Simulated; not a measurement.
**TbYAl4: what a guessed cell relaxes into**

The task: take a trial cell of TbYAl4 to zero force and stress.

Program: an electronic-structure code. Level of theory: DFT PBE, scalar-relativistic, plane waves, PAW; 4f electrons in the core of a trivalent norm-conserving potential. These are calculated values, not measurements.

## 1. The structure to begin with

Symmetry: F-43m, No. 216, cubic system. The conventional cell has a = 7.509 Å, b = 7.509 Å, c = 7.509 Å, α = 90.00°, β = 90.00°, γ = 90.00°. Tb (site symmetry -43m) is surrounded by 12 Al at 3.12 Å and 4 Y at 3.25 Å. Y (site symmetry -43m) has 12 Al at 3.11 Å and 4 Tb at 3.25 Å as nearest neighbours. Around Al (site symmetry 3m) lie 6 Al at 2.62 to 2.69 Å.

As a file:

```cif
data_structure
_symmetry_space_group_name_H-M 'F-43m'
_symmetry_Int_Tables_number 216
_cell_length_a 7.5087
_cell_length_b 7.5087
_cell_length_c 7.5087
_cell_angle_alpha 90.000
_cell_angle_beta 90.000
_cell_angle_gamma 90.000
_cell_volume 423.35
loop_
_atom_site_label
_atom_site_type_symbol
_atom_site_symmetry_multiplicity
_atom_site_Wyckoff_symbol
_atom_site_fract_x
_atom_site_fract_y
_atom_site_fract_z
_atom_site_occupancy
Tb1 Tb 4 c 0.25000 0.25000 0.25000 1
Y1 Y 4 a 0.00000 0.00000 0.00000 1
Al1 Al 16 e 0.62648 0.12648 0.12648 1
```

A structure generator made this guess: species swapped into a database cell of NdInNi4 (F-43m, No. 216), with Tb on the Nd sites, Y on the In sites and Al on the Ni sites. The dimensions are guesses.

## 2. Probe: one point on a coarse mesh

Contents of input.yaml:

```yaml
crystal:
  lattice:
    - [0.0, 3.75436201, 3.75436201]
    - [3.75436201, 0.0, 3.75436201]
    - [3.75436201, 3.75436201, 0.0]
  atoms:
    - { symbol: Tb, position: [0.75, 0.75, 0.75] }
    - { symbol: "Y", position: [0.0, 0.0, 0.0] }
    - { symbol: Al, position: [0.37352065, 0.37352065, 0.87943804] }
    - { symbol: Al, position: [0.87943804, 0.37352065, 0.37352065] }
    - { symbol: Al, position: [0.37352065, 0.37352065, 0.37352065] }
    - { symbol: Al, position: [0.37352065, 0.87943804, 0.37352065] }
basis:
  ecutwfc: 690
kpoints:
  mp_grid: { grid: [4, 4, 4] }
hamiltonian:
  xc: pbe
  pseudopotentials:
    kind: paw
    paw: { Tb: "pseudopotentials/pbe/nc/lanthanide_3plus/Tb.nc.paw" }
scf:
  occupations: { method: gaussian, width: 0.1 }
  lower_state_search: "off"
output:
  forces: true
  stress: true
  eigenvalues: true
```

On the command line:

```sh
$ dft run input.yaml --threads 1 --pin off --max-ram 2560MiB --backend cpu --events-out ev --progress --plain --runs-dir out
```

The program printed:

```text
[... 37 lines left out ...]
SCF 1 converged in 8 iterations: F = -7161.631929 eV  dr2 = 1.80e-8
SCF converged after 8 iterations
Free energy (F): -7161.631929 eV
Harris-Foulkes:  -7161.631929 eV  (|F-HF|=9.12e-9)
Internal energy: -7161.603995 eV  (E = F + TS)
E sigma→0 (E₀):  -7161.617962 eV
Entropy (-TS):   -0.027934 eV (-4.656 meV/atom)
Fermi energy:    11.094491 eV
--- Per-component energies (eV) ---
  E_band       = -122.041206
  E_kinetic    = 696.001342
  E_local      = -1173.288401  (includes V_loc(G=0)·N_el)
  E_nonlocal   = 125.851105
  E_hartree    = 411.106347
  E_xc         = -633.729187
  E_vxc        = -523.020228  (∫ρ·V_xc dr)
  E_paw        = -4696.874153  (= ΣΔE_a)
  E_vpaw       = -69.798810  (= ΣTr[D̂ρ^β])
  E_aug_tail   = -0.000000  (compensation charges beyond the density's cutoff)
  E_ewald      = -1890.671048
  E_smearing   = -0.027934  (= −TS)
  E_closure    = 0.000000  (closes the sum)
  Σ components = -7161.631929   (vs F -7161.631929, Δ=0.00e0)
--- Forces (eV/Å), atoms counted from 1 ---
  atom   1  Tb     0.00000000     0.00000000     0.00000000
  atom   2  Y      0.00000000    -0.00000000     0.00000000
  atom   3  Al    -0.26247891    -0.26247891     0.26247891
  atom   4  Al     0.26247891    -0.26247891    -0.26247891
  atom   5  Al     0.26247891     0.26247891     0.26247891
  atom   6  Al    -0.26247891     0.26247891    -0.26247891
  max |Σ_I F_I| component: 1.67e-16 eV/Å
--- Stress (GPa, compression-positive) ---
       15.753712       0.000000      -0.000000
        0.000000      15.753712       0.000000
       -0.000000       0.000000      15.753712
  P = ⅓ Tr σ = 15.7537 GPa (157.537 kbar)
--- Band table (eV; the first three rows and the last of 8) ---
  k-point 0: bands = ["-33.9166", "-30.6991", "-11.0378", "-11.0378", "-11.0378", "-10.6305", "-10.6305", "-10.6305", "1.3147", "7.0624", "8.3753", "8.3753", "8.3753", "8.6128", "8.6128", "8.6128", "8.7172", "8.7172", "11.9810", "14.3214", "14.3214", "14.3214"]
  k-point 1: bands = ["-33.9161", "-30.6997", "-11.0686", "-11.0686", "-11.0535", "-10.6299", "-10.5993", "-10.5993", "1.8460", "5.4958", "7.4329", "7.4329", "7.6698", "8.9341", "8.9341", "10.1452", "10.1452", "10.5751", "12.6411", "13.5933", "14.2599", "14.2599"]
  k-point 2: bands = ["-33.9155", "-30.7004", "-11.0956", "-11.0956", "-11.0741", "-10.6232", "-10.5719", "-10.5719", "2.8294", "3.9765", "7.0745", "7.0745", "7.5481", "9.3362", "9.3362", "10.7865", "11.0460", "11.0460", "13.2222", "13.2222", "13.3892", "14.8700"]
  k-point 7: bands = ["-33.9152", "-30.7008", "-11.1618", "-11.1618", "-10.8611", "-10.8257", "-10.5155", "-10.5144", "3.4500", "3.7115", "6.3254", "6.4279", "9.1097", "9.1948", "9.8077", "9.9522", "11.3982", "11.4846", "12.3426", "12.4297", "13.5442", "13.6245"]
```

Run time: 3.9 s. Hardware: 1 thread of Arm Neoverse V1, shared host; peak memory 0.36 GiB.

From the probe: pressure 15.8 GPa, largest force 0.45 eV/Å, gap on this mesh none (metal). A guess like this is first relaxed loosely on the coarse mesh.

## 3. Rough relaxation on the coarse mesh

input.yaml, as its differences from that of step 2:

```diff
@@ -28 +28,6 @@
   eigenvalues: true
+relax:
+  adjacent_minimum: "off"
+  f_tol: 0.04
+  max_steps: 70
+  cell: { stress_tol: 0.4 }
```

On the command line:

```sh
$ dft run input.yaml --threads 1 --pin off --max-ram 2560MiB --backend cpu --events-out ev --progress --plain --runs-dir out
```

The program printed:

```text
Warning: RAYON_NUM_THREADS=1 ignored (pool sized by the plan → 1); use --threads N
Tb: read from a norm-conserving record beside PAW files; such a site has no one-centre terms, and under a hybrid no exact exchange with its core (scaled_semilocal), whatever hamiltonian.pseudopotentials.frozen_core_exchange says
Engine: dft, aarch64-unknown-linux-gnu
Pseudopotentials: kind: paw
Pseudopotential: Tb, nc, valence charge 11, recommended cutoff 680.284656 eV (normal), <dir>
Pseudopotential: Y, paw, valence charge 11, recommended cutoff 420 eV (normal), Y.paw
Pseudopotential: Al, paw, valence charge 3, recommended cutoff 420 eV (normal), Al.paw
Functional definition: PBE
  parameter kappa = 0.804
  parameter beta = 0.06672455060314922
  exchange = pbe_x(kappa = kappa, mu = beta*pi^2/3)
  correlation = pbe_c(beta = beta)
Crystal: 6 atoms, lattice volume = 105.837 Å³
Basis set: ecut = 690 eV, 4285 PW (Γ), exchange–correlation on 96×96×96 points (8 copies of the dense FFT grid, shifted against one another)
Bands: 23, of which v1, the nominal top of the filled ones, is band 17 counted from 1 (16 counted from 0)
Symmetry: 24 space group operations
Space group: F-43m (ITA 216), of the structure as read, at distance tolerance 4.7e-5 Å
k-points: 8 of 64 (time reversal used)
Non-local potential: Tb, projectors of the file, l = 0: 2, l = 1: 2, l = 2: 2, l = 3: 1
Non-local potential: Y, projectors of the file, l = 0: 3, l = 1: 2, l = 2: 2, l = 3: 1
Non-local potential: Al, projectors of the file, l = 0: 2, l = 1: 2, l = 2: 1
PAW form: soft (Blöchl's): semilocal exchange-correlation on the pseudo side does not see the compensation charge
PAW one-centre angular grid: Y, 590 points (default); XC on 64 Gauss nodes
PAW one-centre angular grid: Al, 110 points (default); XC on 64 Gauss nodes
Initial density: superposition of atomic densities (chi_scale 0.1, normalization cell, long waves kept (reshape's long-wave potential 0.00 eV rms))
Initial wavefunctions: pseudopotential atomic-orbital guess
Functional: x = pbe(κ = 0.804, μ = 0.2195149727645171), c = pbe(β = 0.06672455060314922)
SCF iter   1: F=—  HF=-7161.916205 eV  |F-HF|=—  |Δ(HF+E_count)|=         —  Δρ=2.25e-2  dr2=6.61e-1  ethr=3.10e-3  ⟨swp⟩=7.5  Hψ=1037  notcnv=0
preconditioner: auto → none  [insulator: Δε(μ)=0.349 eV  Ē_g=5.554 eV  σ=0.100 eV  W_gap=0.72  n_scr=14 (ndim 8)  ℏωp=15.3 eV  f_vac=0.000  D(μ)=5.71/eV (n_scr^D=58)  ε∞_Penn≈8.6]
SCF iter   2: F=—  HF=-7161.716783 eV  |F-HF|=—  |Δ(HF+E_count)|=   1.99e-1  Δρ=1.15e-2  dr2=2.01e-1  ethr=1.94e-3  ⟨swp⟩=3.5  Hψ=402  notcnv=0  defer=9
SCF iter   3: F=—  HF=-7161.662670 eV  |F-HF|=—  |Δ(HF+E_count)|=   5.41e-2  Δρ=6.36e-3  dr2=9.38e-2  ethr=5.92e-4  ⟨swp⟩=3.1  Hψ=358  notcnv=0  defer=9
SCF iter   4: F=—  HF=-7161.632300 eV  |F-HF|=—  |Δ(HF+E_count)|=   3.04e-2  Δρ=7.12e-4  dr2=1.13e-3  ethr=2.76e-4  ⟨swp⟩=2.8  Hψ=292  notcnv=0  defer=9
SCF iter   5: F=—  HF=-7161.632071 eV  |F-HF|=—  |Δ(HF+E_count)|=   2.29e-4  Δρ=3.45e-4  dr2=3.12e-4  ethr=3.31e-6  ⟨swp⟩=2.8  Hψ=279  notcnv=0  defer=9
SCF iter   6: F=—  HF=-7161.631986 eV  |F-HF|=—  |Δ(HF+E_count)|=   8.52e-5  Δρ=1.16e-4  dr2=1.87e-5  ethr=9.18e-7  ⟨swp⟩=2.1  Hψ=236  notcnv=0  defer=9
SCF iter   7: F=—  HF=-7161.631930 eV  |F-HF|=—  |Δ(HF+E_count)|=   5.68e-5  Δρ=2.49e-5  dr2=7.99e-7  ethr=5.49e-8  ⟨swp⟩=2.8  Hψ=313  notcnv=0  defer=9
SCF iter   8: F=-7161.631929 eV  HF=-7161.631929 eV  |F-HF|=8.15e-9  |Δ(HF+E_count)|=   1.31e-7  Δρ=5.51e-6  dr2=1.71e-8  ethr=2.94e-10  ⟨swp⟩=12.1  Hψ=984  notcnv=0
SCF 1 converged in 8 iterations: F = -7161.631929 eV  dr2 = 1.71e-8
relax step   1: F+E_penalty+E_count = -7161.63192937 eV  Δ(F+E_penalty+E_count) = +0.000e0 eV  max|allowed force component| = 2.625e-1 eV/Å  Δτ_max = 0.0000 Å  P = +15.754 GPa  Ω = 105.837 Å³  (8 SCF iters, dr2 threshold 1.00e-7 eV, accepted)
Crystal: 6 atoms, lattice volume = 122.089 Å³
Basis set: ecut = 690 eV, 5029 PW (Γ), exchange–correlation on 96×96×96 points (8 copies of the dense FFT grid, shifted against one another)
Initial density: handed on by an earlier stage of this run
Initial wavefunctions: those handed on with the density
iter 1 solved again at ethr=6.18e-5 eV; its pass at ethr=3.10e-3 eV (dr2=2.10e-2 eV) is discarded
SCF iter   1: F=—  HF=-7162.394021 eV  |F-HF|=—  |Δ(HF+E_count)|=         —  Δρ=3.39e-3  dr2=2.13e-2  ethr=6.18e-5  ⟨swp⟩=1.5  Hψ=1350  notcnv=0
preconditioner: auto → Kerker (q_TF=auto, 2.205 Å⁻¹)  [metal: Δε(μ)=0.096 eV  Ē_g=5.119 eV  σ=0.100 eV  W_gap=0.48  n_scr=14 (ndim 8)  ℏωp=14.3 eV  f_vac=0.000  D(μ)=4.50/eV (n_scr^D=26)]
SCF iter   2: F=—  HF=-7162.383351 eV  |F-HF|=—  |Δ(HF+E_count)|=   1.07e-2  Δρ=2.19e-3  dr2=8.75e-3  ethr=6.18e-5  ⟨swp⟩=1.1  Hψ=185  notcnv=0
SCF iter   3: F=—  HF=-7162.378425 eV  |F-HF|=—  |Δ(HF+E_count)|=   4.93e-3  Δρ=3.88e-4  dr2=1.94e-4  ethr=2.57e-5  ⟨swp⟩=2.1  Hψ=246  notcnv=0
SCF iter   4: F=—  HF=-7162.378278 eV  |F-HF|=—  |Δ(HF+E_count)|=   1.47e-4  Δρ=7.76e-5  dr2=8.69e-6  ethr=5.71e-7  ⟨swp⟩=2.5  Hψ=257  notcnv=0
SCF iter   5: F=-7162.378275 eV  HF=-7162.378275 eV  |F-HF|=2.21e-7  |Δ(HF+E_count)|=   2.52e-6  Δρ=1.16e-5  dr2=3.58e-7  ethr=1.76e-9  ⟨swp⟩=7.4  Hψ=1133  notcnv=0
SCF 2 converged in 5 iterations: F = -7162.378275 eV  dr2 = 3.58e-7
relax step   2: F+E_penalty+E_count = -7162.37827484 eV  Δ(F+E_penalty+E_count) = -7.463e-1 eV  max|allowed force component| = 1.046e-1 eV/Å  Δτ_max = 0.0074 Å  P = +0.440 GPa  Ω = 122.089 Å³  energy of the carried Pulay correction = -4.140e-4 eV  (5 SCF iters, dr2 threshold 6.00e-7 eV, accepted)
Crystal: 6 atoms, lattice volume = 122.622 Å³
iter 1 solved again at ethr=2.54e-6 eV; its pass at ethr=3.10e-3 eV (dr2=8.63e-4 eV) is discarded
SCF iter   1: F=—  HF=-7162.382919 eV  |F-HF|=—  |Δ(HF+E_count)|=         —  Δρ=4.50e-4  dr2=9.63e-4  ethr=2.54e-6  ⟨swp⟩=2.0  Hψ=1107  notcnv=0
preconditioner: auto → Kerker (q_TF=auto, 2.203 Å⁻¹)  [metal: Δε(μ)=0.068 eV  Ē_g=5.094 eV  σ=0.100 eV  W_gap=0.34  n_scr=14 (ndim 8)  ℏωp=14.2 eV  f_vac=0.000  D(μ)=4.47/eV (n_scr^D=26)]
SCF iter   2: F=—  HF=-7162.382718 eV  |F-HF|=—  |Δ(HF+E_count)|=   2.01e-4  Δρ=2.76e-4  dr2=3.61e-4  ethr=2.54e-6  ⟨swp⟩=1.2  Hψ=186  notcnv=0
SCF iter   3: F=—  HF=-7162.382546 eV  |F-HF|=—  |Δ(HF+E_count)|=   1.72e-4  Δρ=2.14e-5  dr2=6.22e-7  ethr=1.06e-6  ⟨swp⟩=2.0  Hψ=249  notcnv=0
SCF iter   4: F=-7162.382546 eV  HF=-7162.382546 eV  |F-HF|=3.82e-8  |Δ(HF+E_count)|=   2.09e-8  Δρ=6.65e-6  dr2=8.49e-8  ethr=1.76e-9  ⟨swp⟩=8.0  Hψ=967  notcnv=0
SCF 3 converged in 4 iterations: F = -7162.382546 eV  dr2 = 8.49e-8
relax step   3: F+E_penalty+E_count = -7162.38254628 eV  Δ(F+E_penalty+E_count) = -4.271e-3 eV  max|allowed force component| = 5.124e-2 eV/Å  Δτ_max = 0.0061 Å  P = +0.078 GPa  Ω = 122.622 Å³  energy of the carried Pulay correction = -4.266e-4 eV  (4 SCF iters, dr2 threshold 6.00e-7 eV, accepted)
Crystal: 6 atoms, lattice volume = 122.732 Å³
iter 1 solved again at ethr=2.47e-6 eV; its pass at ethr=3.10e-3 eV (dr2=8.39e-4 eV) is discarded
SCF iter   1: F=—  HF=-7162.384039 eV  |F-HF|=—  |Δ(HF+E_count)|=         —  Δρ=4.33e-4  dr2=9.14e-4  ethr=2.47e-6  ⟨swp⟩=1.8  Hψ=977  notcnv=0
preconditioner: auto → Kerker (q_TF=auto, 2.203 Å⁻¹)  [metal: Δε(μ)=0.055 eV  Ē_g=5.093 eV  σ=0.100 eV  W_gap=0.29  n_scr=14 (ndim 8)  ℏωp=14.2 eV  f_vac=0.000  D(μ)=4.49/eV (n_scr^D=26)]
SCF iter   2: F=—  HF=-7162.383846 eV  |F-HF|=—  |Δ(HF+E_count)|=   1.92e-4  Δρ=2.69e-4  dr2=3.52e-4  ethr=2.47e-6  ⟨swp⟩=1.4  Hψ=188  notcnv=0
SCF iter   3: F=—  HF=-7162.383747 eV  |F-HF|=—  |Δ(HF+E_count)|=   9.94e-5  Δρ=2.21e-5  dr2=9.41e-7  ethr=1.03e-6  ⟨swp⟩=2.1  Hψ=246  notcnv=0
SCF iter   4: F=—  HF=-7162.383678 eV  |F-HF|=—  |Δ(HF+E_count)|=   6.90e-5  Δρ=6.58e-6  dr2=9.77e-8  ethr=4.83e-10  ⟨swp⟩=8.6  Hψ=1027  notcnv=0
SCF iter   5: F=-7162.383678 eV  HF=-7162.383678 eV  |F-HF|=4.97e-10  |Δ(HF+E_count)|=   1.52e-8  Δρ=1.29e-6  dr2=2.46e-9  ethr=2.87e-10  ⟨swp⟩=3.0  Hψ=632  notcnv=0
SCF 4 converged in 5 iterations: F = -7162.383678 eV  dr2 = 2.46e-9
relax step   4: F+E_penalty+E_count = -7162.38367767 eV  Δ(F+E_penalty+E_count) = -1.131e-3 eV  max|allowed force component| = 8.974e-4 eV/Å  Δτ_max = 0.0061 Å  P = +0.003 GPa  Ω = 122.732 Å³  energy of the carried Pulay correction = -4.292e-4 eV  (5 SCF iters, dr2 threshold 1.64e-7 eV, accepted)
Initial wavefunctions: pseudopotential atomic-orbital guess (no wavefunctions were taken with the density)
iter 1 solved again at ethr=5.16e-8 eV; its pass at ethr=3.10e-3 eV (dr2=1.75e-5 eV) is discarded
SCF iter   1: F=—  HF=-7162.385507 eV  |F-HF|=—  |Δ(HF+E_count)|=         —  Δρ=1.35e-4  dr2=1.61e-6  ethr=5.16e-8  ⟨swp⟩=4.1  Hψ=1649  notcnv=0
preconditioner: auto → Kerker (q_TF=auto, 2.203 Å⁻¹)  [metal: Δε(μ)=0.054 eV  Ē_g=5.093 eV  σ=0.100 eV  W_gap=0.28  n_scr=14 (ndim 8)  ℏωp=14.2 eV  f_vac=0.000  D(μ)=4.49/eV (n_scr^D=26)]
SCF iter   2: F=—  HF=-7162.385440 eV  |F-HF|=—  |Δ(HF+E_count)|=   6.68e-5  Δρ=6.97e-5  dr2=4.18e-7  ethr=4.72e-9  ⟨swp⟩=2.2  Hψ=273  notcnv=0
SCF iter   3: F=-7162.385442 eV  HF=-7162.385442 eV  |F-HF|=6.42e-10  |Δ(HF+E_count)|=   1.72e-6  Δρ=1.42e-6  dr2=5.93e-10  ethr=1.13e-11  ⟨swp⟩=6.8  Hψ=1056  notcnv=0
SCF 5 converged in 3 iterations: F = -7162.385442 eV  dr2 = 5.93e-10
relax step   5: F+E_penalty+E_count = -7162.38544200 eV  Δ(F+E_penalty+E_count) = -1.764e-3 eV  max|allowed force component| = 9.009e-4 eV/Å  Δτ_max = 0.0000 Å  P = +0.039 GPa  Ω = 122.732 Å³  stress off target by 3.86e-2 GPa  SCF on the basis re-selected at this cell (its energy is not comparable with the rows above)  (3 SCF iters)
basis re-selected at this cell: Δ(F+E_penalty+E_count) = -1.764e-3 eV, ΔP = +0.035 GPa vs the last step (what re-selecting the basis moved, of the pressure what is left beyond the Pulay correction that the steps carried, after the strain that the cell walked since its last selection, with what the two solves' SCF thresholds leave and, on support functions, any second-order correction that the steps lacked; it is no measure of the basis error at this ecutwfc). This SCF's stress stands 3.86e-2 GPa from its target on what of the cell is left free (relax.cell.stress_tol is 4.00e-1 GPa) and its largest allowed force component is 9.01e-4 eV/Å (relax.f_tol is 4.00e-2 eV/Å): within both
SCF converged after 3 iterations
Free energy (F): -7162.385442 eV
Harris-Foulkes:  -7162.385442 eV  (|F-HF|=6.42e-10)
Internal energy: -7162.363015 eV  (E = F + TS)
E sigma→0 (E₀):  -7162.374229 eV
Entropy (-TS):   -0.022427 eV (-3.738 meV/atom)
Fermi energy:    9.374619 eV
--- Per-component energies (eV) ---
  E_band       = -184.331953
  E_kinetic    = 678.443057
  E_local      = -1280.558749  (includes V_loc(G=0)·N_el)
  E_nonlocal   = 122.867689
  E_hartree    = 438.468905
  E_xc         = -626.660487
  E_vxc        = -513.711136  (∫ρ·V_xc dr)
  E_paw        = -4695.257966  (= ΣΔE_a)
  E_vpaw       = -68.311144  (= ΣTr[D̂ρ^β])
  E_aug_tail   = -0.000000  (compensation charges beyond the density's cutoff)
  E_ewald      = -1799.665464
  E_smearing   = -0.022427  (= −TS)
  E_closure    = 0.000000  (closes the sum)
  Σ components = -7162.385442   (vs F -7162.385442, Δ=0.00e0)
--- Forces (eV/Å), atoms counted from 1 ---
  atom   1  Tb     0.00000000     0.00000000     0.00000000
  atom   2  Y      0.00000000    -0.00000000    -0.00000000
  atom   3  Al     0.00090089     0.00090089    -0.00090089
  atom   4  Al    -0.00090089     0.00090089     0.00090089
  atom   5  Al    -0.00090089    -0.00090089    -0.00090089
  atom   6  Al     0.00090089    -0.00090089     0.00090089
  max |Σ_I F_I| component: 3.50e-17 eV/Å
--- Stress (GPa, compression-positive) ---
        0.038562      -0.000000      -0.000000
       -0.000000       0.038562      -0.000000
       -0.000000      -0.000000       0.038562
  P = ⅓ Tr σ = 0.0386 GPa (0.386 kbar)
--- Band table (eV; the first three rows and the last of 8) ---
  k-point 0: bands = ["-36.1571", "-32.9532", "-13.1110", "-13.1110", "-13.1110", "-12.8398", "-12.8398", "-12.8398", "0.2534", "5.6953", "6.6654", "6.6654", "6.6654", "7.0455", "7.0455", "7.0455", "7.3270", "7.3270", "9.9297", "11.9738", "11.9738", "11.9738", "13.3534"]
  k-point 1: bands = ["-36.1570", "-32.9534", "-13.1284", "-13.1284", "-13.1155", "-12.8424", "-12.8224", "-12.8224", "0.7096", "4.1047", "5.9184", "5.9184", "6.1777", "7.3740", "7.3740", "8.4449", "8.4449", "8.8068", "10.6323", "11.4524", "11.9994", "11.9994", "12.3197"]
  k-point 2: bands = ["-36.1568", "-32.9536", "-13.1439", "-13.1439", "-13.1221", "-12.8426", "-12.8069", "-12.8069", "1.5627", "2.6941", "5.5901", "5.5901", "6.0397", "7.7252", "7.7252", "9.0572", "9.2462", "9.2462", "11.2700", "11.2700", "11.4605", "12.5311", "12.5311"]
  k-point 7: bands = ["-36.1567", "-32.9537", "-13.1807", "-13.1805", "-13.0136", "-12.9465", "-12.7752", "-12.7744", "2.2996", "2.3171", "4.7450", "4.8461", "7.6017", "7.6141", "8.1176", "8.1827", "9.7433", "9.7482", "10.5543", "10.5940", "11.6539", "11.6681", "12.5996"]
--- Relaxed structure (4 steps of the walk, 4 accepted, 1 SCFs on fresh bases) ---
  F+E_penalty+E_count = -7162.38544200 eV   max|allowed force component| = 9.009e-4 eV/Å   (the final SCF, on the basis selected at the relaxed cell)
  cell:  # Å, volume = 122.7317 Å³
    - [-2.8344196527845087e-34, 3.9443511654810717, 3.9443511654810717]
    - [3.9443511654810717, 8.34362627017352e-34, 3.9443511654810717]
    - [3.9443511654810717, 3.9443511654810717, 3.1623098478682234e-33]
  atoms:
    - { symbol: Tb, position: [0.75, 0.75, 0.75] }
    - { symbol: Y, position: [2.3206655659085928e-17, 2.3245160280984318e-17, 2.3091141793390762e-17] }
    - { symbol: Al, position: [0.375024333787788, 0.375024333787788, 0.8749269986366367] }
    - { symbol: Al, position: [0.8749269986366367, 0.375024333787788, 0.3750243337877881] }
    - { symbol: Al, position: [0.375024333787788, 0.375024333787788, 0.375024333787788] }
    - { symbol: Al, position: [0.375024333787788, 0.8749269986366367, 0.3750243337877881] }
```

Run time: 21 s. Hardware: 1 thread of Arm Neoverse V1, shared host; peak memory 0.39 GiB.

Step by step:

| step | energy from step 1 (eV/cell) | largest force component (eV/Å) | pressure (GPa) | volume (Å³) |
| --- | --- | --- | --- | --- |
| 1 | 0.0000 | 0.2625 | 15.75 | 105.84 |
| 2 | -0.7463 | 0.1046 | 0.44 | 122.09 |
| 3 | -0.7506 | 0.0512 | 0.08 | 122.62 |
| 4 | -0.7517 | 0.0009 | 0.00 | 122.73 |
| 5 | -0.7535 | 0.0009 | 0.04 | 122.73 |

Step 1 is the start. Step 5 repeats the geometry before it on a plane-wave basis chosen anew for that cell, so its energy need not be comparable with the rows above.

Lengths and angles in the start's conventional setting:

|  | before | after | change |
| --- | --- | --- | --- |
| a (Å) | 7.509 | 7.889 | +5.1 % |
| b (Å) | 7.509 | 7.889 | +5.1 % |
| c (Å) | 7.509 | 7.889 | +5.1 % |
| volume (Å³/atom) | 17.64 | 20.46 | +16.0 % |
| shortest distance (Å) | 2.623 | 2.789 | +6.3 % |
| space group (0.01 Å) | F-43m | F-43m | same |

Forces and stress were held to the start's 24 operations: a distortion of lower symmetry was not tested.

(Continued in part 2 of 2.)
